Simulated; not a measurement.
**The platinum atom (triplet): density functionals in def2-QZVPP**

What do functionals of several rungs give for the platinum atom (triplet)?

Method: def2-QZVPP, all electrons in the functionals, frozen cores in the correlation of double hybrids and RPA; program: unnamed code, Gaussian basis.

To be run: SPW92, PBE, BLYP, revPBE, r2SCAN, B97M-V, PBE0, B3LYP, r2SCANh, r2SCAN0, BHLYP, CAM-B3LYP, wB97X-V, wB97M-V, HSE06, B2PLYP, PBE-QIDH.

**1. The atom**

A free atom, in its lowest state of this spin that the program finds. No spin-orbit coupling is included. Elements past krypton take def2 core potentials.

1 atom, charge 0, spin multiplicity 3.

No dispersion term is added; B97M-V, wB97X-V, wB97M-V hold VV10 nonlocal correlation. B3LYP takes the VWN-RPA correlation. HSE06 is the plane-wave form.

**2. SPW92 (unrestricted)**

in.yaml

```yaml
crystal:
  periodic: [false, false, false]
  atoms:
    - {symbol: Pt, position_ang: [0.000000, 0.000000, 0.000000]}
basis:
  gaussian: {orbitals: "def2-QZVPP.json"}
magnetization: {spin_polarized: true, initial_magnetization: 2}
hamiltonian: {xc: {name: SPW92}}
```

The run is started by

```bash
> dft run in.yaml --threads 1 --pin off --events-out ev --progress --plain --max-ram 2611MiB
```

The log of the run:

```text
Functional definition: SPW92
  name "SPW92"
  cite "Dirac, Proc. Camb. Phil. Soc. 26, 376 (1930) doi:10.1017/S0305004100016108"
  cite "Slater, Phys. Rev. 81, 385 (1951) doi:10.1103/PhysRev.81.385"
  cite "Perdew & Wang, Phys. Rev. B 45, 13244 (1992) doi:10.1103/PhysRevB.45.13244"
  exchange = slater_x
  correlation = pw_c
425 factors; their error is unknown
mean field evaluation 1: about -3239.0730 eV, gradient 1.6e1 eV
mean field evaluation 2: about -3232.9564 eV, gradient 4.1e1 eV
mean field evaluation 4: about -3239.7521 eV, gradient 8.9e0 eV
mean field evaluation 8: about -3239.8150 eV, gradient 6.8e0 eV
mean field evaluation 16: about -3239.9474 eV, gradient 1.8e-2 eV
mean field evaluation 32: about -3239.9131 eV, gradient 3.7e0 eV
mean field evaluation 64: about -3239.9474 eV, gradient 1.3e-3 eV
mean field evaluation 96: about -3239.9215 eV, gradient 2.9e0 eV
mean field evaluation 128: about -3239.4313 eV, gradient 3.2e0 eV
mean field evaluation 160: about -3239.9474 eV, gradient 4.6e-5 eV
mean field -3239.94741063 eV, -119.0658712253 hartree, gradient 1.3e-6 eV, S^2 2.000352; 10 other end points of the search recorded, 0 dependent functions left out
reference -3239.94744069 eV, -119.0658723300 hartree; 10, 8 occupied and 78, 80 virtual orbitals, 425 factors
Total energy: -3239.94744069 eV, -119.0658723300 hartree
```

It took 7 s on 1 thread of Intel Xeon, shared host.

From the report: ⟨S²⟩ of the determinant 2.000 (pure triplet: 2.00).

**3. PBE (unrestricted)**

in.yaml: that of step 2 with these lines changed.

```diff
@@ -7,2 +7,3 @@
 magnetization: {spin_polarized: true, initial_magnetization: 2}
-hamiltonian: {xc: {name: SPW92}}
+hamiltonian: {xc: {name: PBE}}
+output: {orbitals: {seedname: orbitals}}
```

The command is unchanged.

The log of the run, shortened:

```text
Functional definition: PBE
  name "PBE"
  cite "Perdew, Burke & Ernzerhof, Phys. Rev. Lett. 77, 3865 (1996) doi:10.1103/PhysRevLett.77.3865"
  parent pbe
[...]
425 factors; their error is unknown
[...]
mean field -3246.40708184 eV, -119.3032597637 hartree, gradient 7.2e-6 eV, S^2 2.000681; 30 other end points of the search recorded, 0 dependent functions left out
reference -3246.40712005 eV, -119.3032611679 hartree; 10, 8 occupied and 78, 80 virtual orbitals, 425 factors
Total energy: -3246.40712005 eV, -119.3032611679 hartree
```

Run time: 34 s. Hardware: 1 thread of Intel Xeon, shared host.

From the report: ⟨S²⟩ of the determinant 2.001 (pure triplet: 2.00).

**4. BLYP (unrestricted)**

in.yaml: that of step 3 with these lines changed.

```diff
@@ -7,3 +7,2 @@
 magnetization: {spin_polarized: true, initial_magnetization: 2}
-hamiltonian: {xc: {name: PBE}}
-output: {orbitals: {seedname: orbitals}}
+hamiltonian: {xc: {name: BLYP}}
```

Same command.

The log of the run, shortened:

```text
Functional definition: BLYP
  name "BLYP"
  cite "Becke, Phys. Rev. A 38, 3098 (1988) doi:10.1103/PhysRevA.38.3098"
  cite "Lee, Yang & Parr, Phys. Rev. B 37, 785 (1988) doi:10.1103/PhysRevB.37.785"
[...]
425 factors; their error is unknown
[...]
mean field -3245.10666620 eV, -119.2554703707 hartree, gradient 7.8e-7 eV, S^2 2.000583; 7 other end points of the search recorded, 0 dependent functions left out
reference -3245.10687655 eV, -119.2554781007 hartree; 10, 8 occupied and 78, 80 virtual orbitals, 425 factors
Total energy: -3245.10687655 eV, -119.2554781007 hartree
```

Wall time 15 s (1 thread of Intel Xeon, shared host).

From the report: ⟨S²⟩ of the determinant 2.001 (pure triplet: 2.00).

**5. revPBE (unrestricted)**

in.yaml: that of step 4 with these lines changed.

```diff
@@ -7,2 +7,2 @@
 magnetization: {spin_polarized: true, initial_magnetization: 2}
-hamiltonian: {xc: {name: BLYP}}
+hamiltonian: {xc: {name: revPBE}}
```

Same command.

The log of the run, shortened:

```text
Functional definition: revPBE
  name "revPBE"
  cite "Zhang & Yang, Phys. Rev. Lett. 80, 890 (1998) doi:10.1103/PhysRevLett.80.890"
  cite "Perdew, Burke & Ernzerhof, Phys. Rev. Lett. 77, 3865 (1996) doi:10.1103/PhysRevLett.77.3865"
[...]
425 factors; their error is unknown
[...]
mean field -3247.75475436 eV, -119.3527858156 hartree, gradient 2.7e-6 eV, S^2 2.000878; 11 other end points of the search recorded, 0 dependent functions left out
reference -3247.75480152 eV, -119.3527875487 hartree; 10, 8 occupied and 78, 80 virtual orbitals, 425 factors
Total energy: -3247.75480152 eV, -119.3527875487 hartree
```

It took 15 s on 1 thread of Intel Xeon, shared host.

From the report: ⟨S²⟩ of the determinant 2.001 (pure triplet: 2.00).

**6. r2SCAN (unrestricted)**

in.yaml: that of step 5 with these lines changed.

```diff
@@ -7,2 +7,2 @@
 magnetization: {spin_polarized: true, initial_magnetization: 2}
-hamiltonian: {xc: {name: revPBE}}
+hamiltonian: {xc: {name: r2SCAN}}
```

Launched as before.

The log of the run, shortened:

```text
Functional definition: r2SCAN
  name "r2SCAN"
  cite "Furness, Kaplan, Ning, Perdew & Sun, J. Phys. Chem. Lett. 11, 8208 (2020) doi:10.1021/acs.jpclett.0c02405"
  cite "Furness, Kaplan, Ning, Perdew & Sun, J. Phys. Chem. Lett. 11, 9248 (2020) doi:10.1021/acs.jpclett.0c03077"
  parent r2scan
[...]
425 factors; their error is unknown
[...]
mean field -3246.53344470 eV, -119.3079035132 hartree, gradient 2.6e-6 eV, S^2 2.002778; 22 other end points of the search recorded, 0 dependent functions left out
reference -3246.53346152 eV, -119.3079041314 hartree; 10, 8 occupied and 78, 80 virtual orbitals, 425 factors
Total energy: -3246.53346152 eV, -119.3079041314 hartree
```

Run time: 84 s. Hardware: 1 thread of Intel Xeon, shared host.

From the report: ⟨S²⟩ of the determinant 2.003 (pure triplet: 2.00).

**7. B97M-V (unrestricted)**

in.yaml: that of step 6 with these lines changed.

```diff
@@ -7,2 +7,2 @@
 magnetization: {spin_polarized: true, initial_magnetization: 2}
-hamiltonian: {xc: {name: r2SCAN}}
+hamiltonian: {xc: {name: B97M-V}}
```

Launched as before.

The log of the run, shortened:

```text
Functional definition: B97M-V
  name "B97M-V"
  cite "Mardirossian & Head-Gordon, J. Chem. Phys. 142, 074111 (2015) doi:10.1063/1.4907719"
  cite "Becke, J. Chem. Phys. 107, 8554 (1997) doi:10.1063/1.475007"
  cite "Vydrov & Van Voorhis, J. Chem. Phys. 133, 244103 (2010) doi:10.1063/1.3521275"
  # Of w^i u^j: cxij and so on, Table III.
[...]
  gx(w, u) = cx00 + cx01*u + cx02*u^2 + (cx10 + cx11*u)*w
  gss(w, u) = css00 + css02*u^2 + css10*w + (css32*w^3 + css42*w^4)*u^2
  gos(w, u) = cos00 + cos01*u + cos03*u^3 + cos10*w + cos32*w^3*u^2
[...]
      + integral(e_c_pw_mod_opposite_spin*gos(b97_w_opposite, b97_u_opposite)) + vv10(b, c)
425 factors; their error is unknown
[...]
mean field -3244.82837111 eV, -119.2452432145 hartree, gradient 2.9e-6 eV, S^2 2.001187; 16 other end points of the search recorded, 0 dependent functions left out
reference -3244.82842332 eV, -119.2452451332 hartree; 10, 8 occupied and 78, 80 virtual orbitals, 425 factors
Total energy: -3244.82842332 eV, -119.2452451332 hartree
```

Run time: 67 s. Hardware: 1 thread of Intel Xeon, shared host; peak memory 0.27 GiB.

From the report: ⟨S²⟩ of the determinant 2.001 (pure triplet: 2.00).

**8. PBE0 (unrestricted)**

in.yaml: that of step 7 with these lines changed.

```diff
@@ -7,2 +7,3 @@
 magnetization: {spin_polarized: true, initial_magnetization: 2}
-hamiltonian: {xc: {name: B97M-V}}
+hamiltonian: {xc: {name: PBE0}}
+output: {orbitals: {seedname: orbitals}}
```

Same command.

The log of the run, shortened:

```text
Functional definition: PBE0
  name "PBE0"
  cite "Adamo & Barone, J. Chem. Phys. 110, 6158 (1999) doi:10.1063/1.478522"
  cite "Perdew, Burke & Ernzerhof, Phys. Rev. Lett. 77, 3865 (1996) doi:10.1103/PhysRevLett.77.3865"
  parent pbe
[...]
472 factors; their error is unknown
[...]
mean field -3245.14008533 eV, -119.2566985008 hartree, gradient 2.5e-6 eV, S^2 2.000907; 14 other end points of the search recorded, 0 dependent functions left out
reference -3245.14011386 eV, -119.2566995493 hartree; 10, 8 occupied and 78, 80 virtual orbitals, 472 factors
Total energy: -3245.14011386 eV, -119.2566995493 hartree
```

It took 19 s on 1 thread of Intel Xeon, shared host.

From the report: ⟨S²⟩ of the determinant 2.001 (pure triplet: 2.00).

**9. B3LYP (unrestricted)**

in.yaml: that of step 8 with these lines changed.

```diff
@@ -7,3 +7,2 @@
 magnetization: {spin_polarized: true, initial_magnetization: 2}
-hamiltonian: {xc: {name: PBE0}}
-output: {orbitals: {seedname: orbitals}}
+hamiltonian: {xc: {name: B3LYP}}
```

Same command.

The log of the run, shortened:

```text
Functional definition: B3LYP
  name "B3LYP"
  cite "Stephens, Devlin, Chabalowski & Frisch, J. Phys. Chem. 98, 11623 (1994) doi:10.1021/j100096a001"
  cite "Becke, Phys. Rev. A 38, 3098 (1988) doi:10.1103/PhysRevA.38.3098"
  cite "Lee, Yang & Parr, Phys. Rev. B 37, 785 (1988) doi:10.1103/PhysRevB.37.785"
  cite "Vosko, Wilk & Nusair, Can. J. Phys. 58, 1200 (1980) doi:10.1139/p80-159"
[...]
472 factors; their error is unknown
[...]
mean field -3246.63630152 eV, -119.3116834317 hartree, gradient 3.5e-6 eV, S^2 2.000699; 4 other end points of the search recorded, 0 dependent functions left out
reference -3246.63646162 eV, -119.3116893155 hartree; 10, 8 occupied and 78, 80 virtual orbitals, 472 factors
Total energy: -3246.63646162 eV, -119.3116893155 hartree
```

Wall time 7 s (1 thread of Intel Xeon, shared host).

From the report: ⟨S²⟩ of the determinant 2.001 (pure triplet: 2.00).

**10. r2SCANh (unrestricted)**

in.yaml: that of step 9 with these lines changed.

```diff
@@ -7,2 +7,2 @@
 magnetization: {spin_polarized: true, initial_magnetization: 2}
-hamiltonian: {xc: {name: B3LYP}}
+hamiltonian: {xc: {name: r2SCANh}}
```

Same command.

The log of the run, shortened:

```text
Functional definition: r2SCANh
  name "r2SCANh"
  cite "Bursch, Neugebauer, Ehlert & Grimme, J. Chem. Phys. 156, 134105 (2022) doi:10.1063/5.0086040"
  cite "Furness, Kaplan, Ning, Perdew & Sun, J. Phys. Chem. Lett. 11, 8208 (2020) doi:10.1021/acs.jpclett.0c02405"
  cite "Furness, Kaplan, Ning, Perdew & Sun, J. Phys. Chem. Lett. 11, 9248 (2020) doi:10.1021/acs.jpclett.0c03077"
  parent r2scan
[...]
425 factors; their error is unknown
[...]
mean field -3245.91597609 eV, -119.2852119605 hartree, gradient 2.4e-6 eV, S^2 2.001808; 7 other end points of the search recorded, 0 dependent functions left out
reference -3245.91599155 eV, -119.2852125288 hartree; 10, 8 occupied and 78, 80 virtual orbitals, 425 factors
Total energy: -3245.91599155 eV, -119.2852125288 hartree
```

It took 45 s on 1 thread of Intel Xeon, shared host.

From the report: ⟨S²⟩ of the determinant 2.002 (pure triplet: 2.00).

(Part 1 of 2 ends here.)
